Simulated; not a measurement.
# AlBClH3OS: Born-Oppenheimer dynamics

Aim: follow AlBClH3OS for 50 steps with a Nosé-Hoover thermostat (1500 K) and see how far bonds stretch and how energy moves between motion and potential.

Computed with an electronic-structure code, Gaussian basis. Level: revPBE/def2-SVP with D4 dispersion.

## Step 1: The relaxed structure

The geometry comes from an earlier relaxation with PBE0-D4 in a triple-zeta def2 set; it is a stationary point, not always the lowest conformer.

SMILES `SB[O][AlH][Cl]`, 8 atoms, charge 0, spin multiplicity 1.

Atoms are counted from 1 here; the program's logs count them from 0.

Bond lengths: S1–B2 1.812 Å, S1–H6 1.341 Å, B2–O3 1.338 Å, B2–H7 1.198 Å, O3–Al4 1.672 Å, Al4–Cl5 2.084 Å, Al4–H8 1.562 Å. Angles: B2–S1–H6 96.0°, S1–B2–O3 119.0°, S1–B2–H7 119.6°, O3–B2–H7 121.4°, B2–O3–Al4 173.9°, O3–Al4–Cl5 117.9°, O3–Al4–H8 120.3°, Cl5–Al4–H8 121.8°.

## Step 2: The run

File in.yaml:

```yaml
crystal:
  periodic: [false, false, false]
  atoms:
    - {symbol: S, position_ang: [-2.301855, 0.440714, 0.214907]}
    - {symbol: B, position_ang: [-0.565582, 0.561951, 0.717554]}
    - {symbol: O, position_ang: [0.346543, -0.186032, 0.086383]}
    - {symbol: Al, position_ang: [1.470292, -1.008707, -0.839649]}
    - {symbol: Cl, position_ang: [2.252041, -0.042398, -2.511977]}
    - {symbol: H, position_ang: [-2.769084, 1.326697, 1.106471]}
    - {symbol: H, position_ang: [-0.258236, 1.301058, 1.609051]}
    - {symbol: H, position_ang: [1.917979, -2.450385, -0.438540]}
basis:
  gaussian: {orbitals: def2-SVP}
hamiltonian: {xc: {name: revPBE}, dispersion: d4}
md: {timestep: 1 fs, n_steps: 50, ensemble: nvt_nose_hoover, temperature: 1500, initial_velocities: maxwell_boltzmann, seed: 5}
```

Started as:

```console
$ dft run in.yaml --threads 2 --pin off --events-out ev --progress --plain --max-ram 4352MiB
```

The log of the run:

```text
Functional definition: revPBE
  name "revPBE"
  cite "Zhang & Yang, Phys. Rev. Lett. 80, 890 (1998) doi:10.1103/PhysRevLett.80.890"
  cite "Perdew, Burke & Ernzerhof, Phys. Rev. Lett. 77, 3865 (1996) doi:10.1103/PhysRevLett.77.3865"
  parameter kappa = 1.245
  parameter beta = 0.06672455060314922
  exchange = pbe_x(kappa = kappa, mu = beta*pi^2/3)
  correlation = pbe_c(beta = beta)
1064 factors; their error is unknown
mean field evaluation 1: about -32707.1800 eV, gradient 5.9e1 eV
mean field evaluation 2: about -32652.9662 eV, gradient 1.6e2 eV
mean field evaluation 4: about -32713.8869 eV, gradient 1.0e1 eV
mean field evaluation 8: about -32714.1622 eV, gradient 2.5e-1 eV
mean field evaluation 16: about -32714.1066 eV, gradient 5.6e-5 eV
mean field -32714.10656854 eV, -1202.2212419762 hartree, gradient 5.7e-5 eV, S^2 0.000000; 0 other end points of the search recorded, 0 dependent functions left out
the calculation of the forces begins
reference -32714.10661854 eV, -1202.2212438136 hartree; 31, 31 occupied and 66, 66 virtual orbitals, 1064 factors
md step     0: t =     0.00 fs  T =  1500.0 K  F+E_penalty+E_count = -32714.62182953 eV  E_kin = 1.163340 eV  conserved = -32713.45848954 eV  (26 SCF iters)
these checks for a lower state are left out or cut short: starts, cluster_reference, orbital_swaps, neighbouring_geometries, increment
1064 factors; their error is unknown
mean field -32714.04490779 eV, -1202.2189759851 hartree, gradient 1.4e-5 eV, S^2 0.000000; 0 other end points of the search recorded, 0 dependent functions left out
the calculation of the forces begins
reference -32714.04495813 eV, -1202.2189778351 hartree; 31, 31 occupied and 66, 66 virtual orbitals, 1064 factors
md step     1: t =     1.00 fs  T =  1432.0 K  F+E_penalty+E_count = -32714.55930966 eV  E_kin = 1.110574 eV  conserved = -32713.44873683 eV  (28 SCF iters, 7 dispersion substeps)
these checks for a lower state are left out or cut short: starts, cluster_reference, orbital_swaps, neighbouring_geometries, increment
1064 factors; their error is unknown
mean field -32713.79232011 eV, -1202.2096935590 hartree, gradient 1.2e-5 eV, S^2 0.000000; 0 other end points of the search recorded, 0 dependent functions left out
the calculation of the forces begins
reference -32713.79237071 eV, -1202.2096954187 hartree; 31, 31 occupied and 66, 66 virtual orbitals, 1064 factors
md step     2: t =     2.00 fs  T =  1130.4 K  F+E_penalty+E_count = -32714.31447057 eV  E_kin = 0.876658 eV  conserved = -32713.43782715 eV  (28 SCF iters, 7 dispersion substeps)
[... from here on, the SCF cycles and remarks between the steps are left out ...]
md step     3: t =     3.00 fs  T =   795.8 K  F+E_penalty+E_count = -32714.04839945 eV  E_kin = 0.617181 eV  conserved = -32713.43127842 eV  (27 SCF iters, 7 dispersion substeps)
md step     4: t =     4.00 fs  T =   548.9 K  F+E_penalty+E_count = -32713.85398572 eV  E_kin = 0.425724 eV  conserved = -32713.42840034 eV  (27 SCF iters, 7 dispersion substeps)
md step     5: t =     5.00 fs  T =   435.5 K  F+E_penalty+E_count = -32713.76567616 eV  E_kin = 0.337795 eV  conserved = -32713.42812574 eV  (28 SCF iters, 7 dispersion substeps)
md step     6: t =     6.00 fs  T =   460.7 K  F+E_penalty+E_count = -32713.78710790 eV  E_kin = 0.357336 eV  conserved = -32713.43016310 eV  (28 SCF iters, 7 dispersion substeps)
md step     7: t =     7.00 fs  T =   590.0 K  F+E_penalty+E_count = -32713.89138118 eV  E_kin = 0.457568 eV  conserved = -32713.43443324 eV  (27 SCF iters, 7 dispersion substeps)
md step     8: t =     8.00 fs  T =   744.8 K  F+E_penalty+E_count = -32714.01657425 eV  E_kin = 0.577639 eV  conserved = -32713.43990867 eV  (27 SCF iters, 7 dispersion substeps)
md step     9: t =     9.00 fs  T =   829.5 K  F+E_penalty+E_count = -32714.08452764 eV  E_kin = 0.643332 eV  conserved = -32713.44264760 eV  (28 SCF iters, 7 dispersion substeps)
md step    10: t =    10.00 fs  T =   821.0 K  F+E_penalty+E_count = -32714.07289911 eV  E_kin = 0.636728 eV  conserved = -32713.43818190 eV  (28 SCF iters, 7 dispersion substeps)
md step    11: t =    11.00 fs  T =   823.0 K  F+E_penalty+E_count = -32714.06764229 eV  E_kin = 0.638268 eV  conserved = -32713.43199989 eV  (28 SCF iters, 7 dispersion substeps)
md step    12: t =    12.00 fs  T =   925.4 K  F+E_penalty+E_count = -32714.15495409 eV  E_kin = 0.717710 eV  conserved = -32713.44058533 eV  (29 SCF iters, 7 dispersion substeps)
md step    13: t =    13.00 fs  T =   991.2 K  F+E_penalty+E_count = -32714.21918497 eV  E_kin = 0.768721 eV  conserved = -32713.45464785 eV  (29 SCF iters, 7 dispersion substeps)
md step    14: t =    14.00 fs  T =   824.6 K  F+E_penalty+E_count = -32714.08234803 eV  E_kin = 0.639564 eV  conserved = -32713.44781588 eV  (29 SCF iters, 7 dispersion substeps)
md step    15: t =    15.00 fs  T =   545.7 K  F+E_penalty+E_count = -32713.84578295 eV  E_kin = 0.423236 eV  conserved = -32713.42826639 eV  (28 SCF iters, 7 dispersion substeps)
md step    16: t =    16.00 fs  T =   463.2 K  F+E_penalty+E_count = -32713.77873036 eV  E_kin = 0.359222 eV  conserved = -32713.42578481 eV  (28 SCF iters, 7 dispersion substeps)
md step    17: t =    17.00 fs  T =   633.2 K  F+E_penalty+E_count = -32713.92224307 eV  E_kin = 0.491082 eV  conserved = -32713.43810351 eV  (29 SCF iters, 7 dispersion substeps)
md step    18: t =    18.00 fs  T =   847.9 K  F+E_penalty+E_count = -32714.09381326 eV  E_kin = 0.657630 eV  conserved = -32713.44409316 eV  (28 SCF iters, 7 dispersion substeps)
md step    19: t =    19.00 fs  T =   955.8 K  F+E_penalty+E_count = -32714.17438604 eV  E_kin = 0.741273 eV  conserved = -32713.44226222 eV  (29 SCF iters, 7 dispersion substeps)
md step    20: t =    20.00 fs  T =   951.4 K  F+E_penalty+E_count = -32714.16672879 eV  E_kin = 0.737894 eV  conserved = -32713.43935173 eV  (28 SCF iters, 7 dispersion substeps)
md step    21: t =    21.00 fs  T =   884.8 K  F+E_penalty+E_count = -32714.11200230 eV  E_kin = 0.686225 eV  conserved = -32713.43766606 eV  (29 SCF iters, 7 dispersion substeps)
md step    22: t =    22.00 fs  T =   795.3 K  F+E_penalty+E_count = -32714.04060711 eV  E_kin = 0.616780 eV  conserved = -32713.43702641 eV  (28 SCF iters, 7 dispersion substeps)
md step    23: t =    23.00 fs  T =   687.1 K  F+E_penalty+E_count = -32713.95650272 eV  E_kin = 0.532922 eV  conserved = -32713.43799321 eV  (28 SCF iters, 7 dispersion substeps)
md step    24: t =    24.00 fs  T =   553.5 K  F+E_penalty+E_count = -32713.85110412 eV  E_kin = 0.429274 eV  conserved = -32713.43731142 eV  (28 SCF iters, 7 dispersion substeps)
md step    25: t =    25.00 fs  T =   443.1 K  F+E_penalty+E_count = -32713.75638462 eV  E_kin = 0.343625 eV  conserved = -32713.42915069 eV  (28 SCF iters, 7 dispersion substeps)
md step    26: t =    26.00 fs  T =   491.4 K  F+E_penalty+E_count = -32713.79067793 eV  E_kin = 0.381087 eV  conserved = -32713.42688899 eV  (28 SCF iters, 7 dispersion substeps)
md step    27: t =    27.00 fs  T =   719.6 K  F+E_penalty+E_count = -32713.97702526 eV  E_kin = 0.558128 eV  conserved = -32713.43743675 eV  (28 SCF iters, 7 dispersion substeps)
md step    28: t =    28.00 fs  T =   959.6 K  F+E_penalty+E_count = -32714.16692293 eV  E_kin = 0.744236 eV  conserved = -32713.44301778 eV  (28 SCF iters, 7 dispersion substeps)
md step    29: t =    29.00 fs  T =  1095.0 K  F+E_penalty+E_count = -32714.26817256 eV  E_kin = 0.849206 eV  conserved = -32713.44155282 eV  (28 SCF iters, 7 dispersion substeps)
md step    30: t =    30.00 fs  T =  1126.5 K  F+E_penalty+E_count = -32714.29010914 eV  E_kin = 0.873661 eV  conserved = -32713.44152729 eV  (28 SCF iters, 7 dispersion substeps)
md step    31: t =    31.00 fs  T =  1051.6 K  F+E_penalty+E_count = -32714.23276708 eV  E_kin = 0.815612 eV  conserved = -32713.44472686 eV  (28 SCF iters, 7 dispersion substeps)
md step    32: t =    32.00 fs  T =   837.0 K  F+E_penalty+E_count = -32714.06339733 eV  E_kin = 0.649178 eV  conserved = -32713.44400455 eV  (29 SCF iters, 7 dispersion substeps)
md step    33: t =    33.00 fs  T =   538.1 K  F+E_penalty+E_count = -32713.81780626 eV  E_kin = 0.417298 eV  conserved = -32713.43195484 eV  (29 SCF iters, 7 dispersion substeps)
md step    34: t =    34.00 fs  T =   386.4 K  F+E_penalty+E_count = -32713.68749611 eV  E_kin = 0.299711 eV  conserved = -32713.42039647 eV  (29 SCF iters, 7 dispersion substeps)
md step    35: t =    35.00 fs  T =   574.6 K  F+E_penalty+E_count = -32713.83998714 eV  E_kin = 0.445648 eV  conserved = -32713.42822385 eV  (28 SCF iters, 7 dispersion substeps)
md step    36: t =    36.00 fs  T =   980.0 K  F+E_penalty+E_count = -32714.16930245 eV  E_kin = 0.760053 eV  conserved = -32713.44527208 eV  (29 SCF iters, 7 dispersion substeps)
md step    37: t =    37.00 fs  T =  1283.7 K  F+E_penalty+E_count = -32714.41180014 eV  E_kin = 0.995614 eV  conserved = -32713.45538860 eV  (29 SCF iters, 7 dispersion substeps)
md step    38: t =    38.00 fs  T =  1273.8 K  F+E_penalty+E_count = -32714.39721874 eV  E_kin = 0.987943 eV  conserved = -32713.45211517 eV  (27 SCF iters, 7 dispersion substeps)
md step    39: t =    39.00 fs  T =  1007.0 K  F+E_penalty+E_count = -32714.17103710 eV  E_kin = 0.780962 eV  conserved = -32713.43619776 eV  (29 SCF iters, 7 dispersion substeps)
md step    40: t =    40.00 fs  T =   751.9 K  F+E_penalty+E_count = -32713.96122083 eV  E_kin = 0.583159 eV  conserved = -32713.42676851 eV  (27 SCF iters, 7 dispersion substeps)
md step    41: t =    41.00 fs  T =   665.5 K  F+E_penalty+E_count = -32713.89872149 eV  E_kin = 0.516164 eV  conserved = -32713.43340788 eV  (27 SCF iters, 7 dispersion substeps)
md step    42: t =    42.00 fs  T =   652.1 K  F+E_penalty+E_count = -32713.89066316 eV  E_kin = 0.505718 eV  conserved = -32713.43785118 eV  (27 SCF iters, 7 dispersion substeps)
md step    43: t =    43.00 fs  T =   617.1 K  F+E_penalty+E_count = -32713.85853836 eV  E_kin = 0.478564 eV  conserved = -32713.43492305 eV  (28 SCF iters, 7 dispersion substeps)
md step    44: t =    44.00 fs  T =   588.0 K  F+E_penalty+E_count = -32713.83073606 eV  E_kin = 0.456011 eV  conserved = -32713.43167495 eV  (28 SCF iters, 7 dispersion substeps)
md step    45: t =    45.00 fs  T =   617.3 K  F+E_penalty+E_count = -32713.85138465 eV  E_kin = 0.478777 eV  conserved = -32713.43162241 eV  (28 SCF iters, 7 dispersion substeps)
md step    46: t =    46.00 fs  T =   706.5 K  F+E_penalty+E_count = -32713.91980281 eV  E_kin = 0.547939 eV  conserved = -32713.43321617 eV  (28 SCF iters, 7 dispersion substeps)
md step    47: t =    47.00 fs  T =   830.6 K  F+E_penalty+E_count = -32714.01351679 eV  E_kin = 0.644176 eV  conserved = -32713.43347874 eV  (29 SCF iters, 7 dispersion substeps)
md step    48: t =    48.00 fs  T =   993.2 K  F+E_penalty+E_count = -32714.13658760 eV  E_kin = 0.770316 eV  conserved = -32713.43379020 eV  (29 SCF iters, 7 dispersion substeps)
md step    49: t =    49.00 fs  T =  1182.0 K  F+E_penalty+E_count = -32714.28535452 eV  E_kin = 0.916679 eV  conserved = -32713.44029575 eV  (29 SCF iters, 7 dispersion substeps)
these checks for a lower state are left out or cut short: starts, cluster_reference, orbital_swaps, neighbouring_geometries, increment
1064 factors; their error is unknown
mean field -32713.86209181 eV, -1202.2122576219 hartree, gradient 1.5e-5 eV, S^2 0.000000; 0 other end points of the search recorded, 0 dependent functions left out
the calculation of the forces begins
reference -32713.86214199 eV, -1202.2122594658 hartree; 31, 31 occupied and 66, 66 virtual orbitals, 1064 factors
1064 factors; their error is unknown
mean field evaluation 416: about -32713.8621 eV, gradient 8.4e-2 eV
mean field -32713.86209181 eV, -1202.2122576219 hartree, gradient 1.4e-5 eV, S^2 0.000000; 1 other end points of the search recorded, 0 dependent functions left out
the calculation of the forces begins
reference -32713.86214199 eV, -1202.2122594658 hartree; 31, 31 occupied and 66, 66 virtual orbitals, 1064 factors
md step    50: t =    50.00 fs  T =  1280.9 K  F+E_penalty+E_count = -32714.36855896 eV  E_kin = 0.993449 eV  conserved = -32713.45143111 eV  (28 SCF iters, 7 dispersion substeps)
Total energy: -32714.36860914 eV, -1202.2308717903 hartree
Atom 0 at    -2.356045     0.532862     0.215718 Å, force    -0.266069    -0.943014    -1.079503 eV/Å
Atom 1 at    -0.626397     0.462693     0.688010 Å, force     1.286136     0.047404     1.234925 eV/Å
Atom 2 at     0.278626    -0.333524     0.067787 Å, force     0.542342    -0.322329    -0.381413 eV/Å
Atom 3 at     1.639786    -1.053801    -0.763873 Å, force    -1.097393     1.655916    -0.439183 eV/Å
Atom 4 at     2.200999    -0.002093    -2.561029 Å, force    -0.071621    -0.445045     0.554565 eV/Å
Atom 5 at    -2.413491     1.596735     0.969843 Å, force    -0.638554     1.265572     0.951354 eV/Å
Atom 6 at    -0.271882     1.120288     1.743239 Å, force    -0.250826    -0.427986    -1.097399 eV/Å
Atom 7 at     2.287920    -2.275406    -0.153114 Å, force     0.495984    -0.830517     0.256654 eV/Å
Dipole moment:     0.161755    -0.149559     0.143232 e Å
```

Run time: 84 s. Hardware: 2 threads of Arm Neoverse V1, shared host.

## Step 3: The trajectory

Every 4 steps, with energies from the start:

```
time (fs)  T (K)  potential (meV)  conserved (meV)  Al4–H8 (Å)
      0.0   1500              0.0             0.00       1.562
      4.0    549            767.8            30.09       1.884
      8.0    745            605.3            18.58       1.887
     12.0    925            466.9            17.91       1.569
     16.0    463            843.1            32.71       1.353
     20.0    951            455.1            19.14       1.698
     24.0    554            770.7            21.18       1.928
     28.0    960            454.9            15.47       1.814
     32.0    837            558.4            14.48       1.442
     36.0    980            452.5            13.22       1.431
     40.0    752            660.6            31.72       1.808
     44.0    588            791.1            26.82       1.935
     48.0    993            485.2            24.70       1.714
```

Positions (Å) and forces (eV/Å) at 50.0 fs:

```xyz
8

S    -2.356    0.533    0.216   -0.266   -0.943   -1.080
B    -0.626    0.463    0.688    1.286    0.047    1.235
O     0.279   -0.334    0.068    0.542   -0.322   -0.381
Al    1.640   -1.054   -0.764   -1.097    1.656   -0.439
Cl    2.201   -0.002   -2.561   -0.072   -0.445    0.555
H    -2.413    1.597    0.970   -0.639    1.266    0.951
H    -0.272    1.120    1.743   -0.251   -0.428   -1.097
H     2.288   -2.275   -0.153    0.496   -0.831    0.257
```

## Step 4: Summary of results

| quantity | value |
| --- | --- |
| length | 50 steps of 1.0 fs |
| temperature, first and last frame | 1500, 1281 K |
| temperature, second half | mean 833 K, from 386 to 1284 K |
| swing of the potential | 934 meV |
| largest change of the conserved energy | 38.09 meV |
| range of Al4–H8 | 1.340 to 1.937 Å |

The temperature starts at 1500 K and ranges from 386 to 1500 K; in so small a system it swings widely. The conserved energy moves by 38.09 meV, 4.1 % of the potential's swing. Al4–H8 swings most, by 0.60 Å; no bond breaks. A run of 50 fs gives no averages.
